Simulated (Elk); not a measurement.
## AlN under changes of volume

One of the cells (8.421 Å³/atom); the others are scaled copies at fixed shape and fractional positions:

```
Al N
1.0
     0.00000    2.03452    2.03452
     2.03452    0.00000    2.03452
     2.03452    2.03452    0.00000
Al N
1 1
Direct
  0.50000 0.50000 0.50000
  0.00000 0.00000 0.00000
```

Measurements of this composition are mostly on another form, of space group No. 186.

- Program: Elk 11.2.3 (patched build)
- Functional: PBEsol
- Potentials or basis: APW+lo converged
- rgkmax: 10
- k mesh: 11 × 11 × 11
- Occupations: fermi-dirac, width 0.05 eV
- Spin: no spin polarisation

```csv
volume (Å³/atom),energy over the lowest point (meV/atom),gap on the mesh (eV)
7.916,13.77,5.09
8.085,3.74,4.89
8.253,0.00,4.69
8.421,1.94,4.50
8.590,9.01,4.32
8.758,20.71,4.14
8.927,?,?
```

What does the run at 8.927 Å³/atom give?

Energy over the lowest point 36.60 meV/atom; gap on the mesh 3.97 eV.

Worked out: A Birch-Murnaghan fit of order 3 (a polynomial in V^(-2/3)) to the other rows has its minimum at 8.28 Å³/atom with B0 = V·E''(V) = 261 GPa and B' = 3.9. It gives 36.71 meV/atom at 8.927 Å³/atom, against the run's 36.60. A straight line through the other rows of the gap, of slope -9.4 eV per unit of ln V, extrapolates to 3.96 eV, against the run's 3.97.

Energies are extrapolated to zero smearing.

Caveats: an odd mesh through Γ misses points on the zone boundary, where band edges often lie; some core charge leaks from the spheres.

Timing: 7 timed runs behind this (PBEsol equation of state; inputs of 2 atoms) took 38 to 43 s of wall time each (median 40 s), on 2 threads of Arm Neoverse V2. Launch command: `OMP_NUM_THREADS=2 elk`. The hosts were shared, so the times are rough.
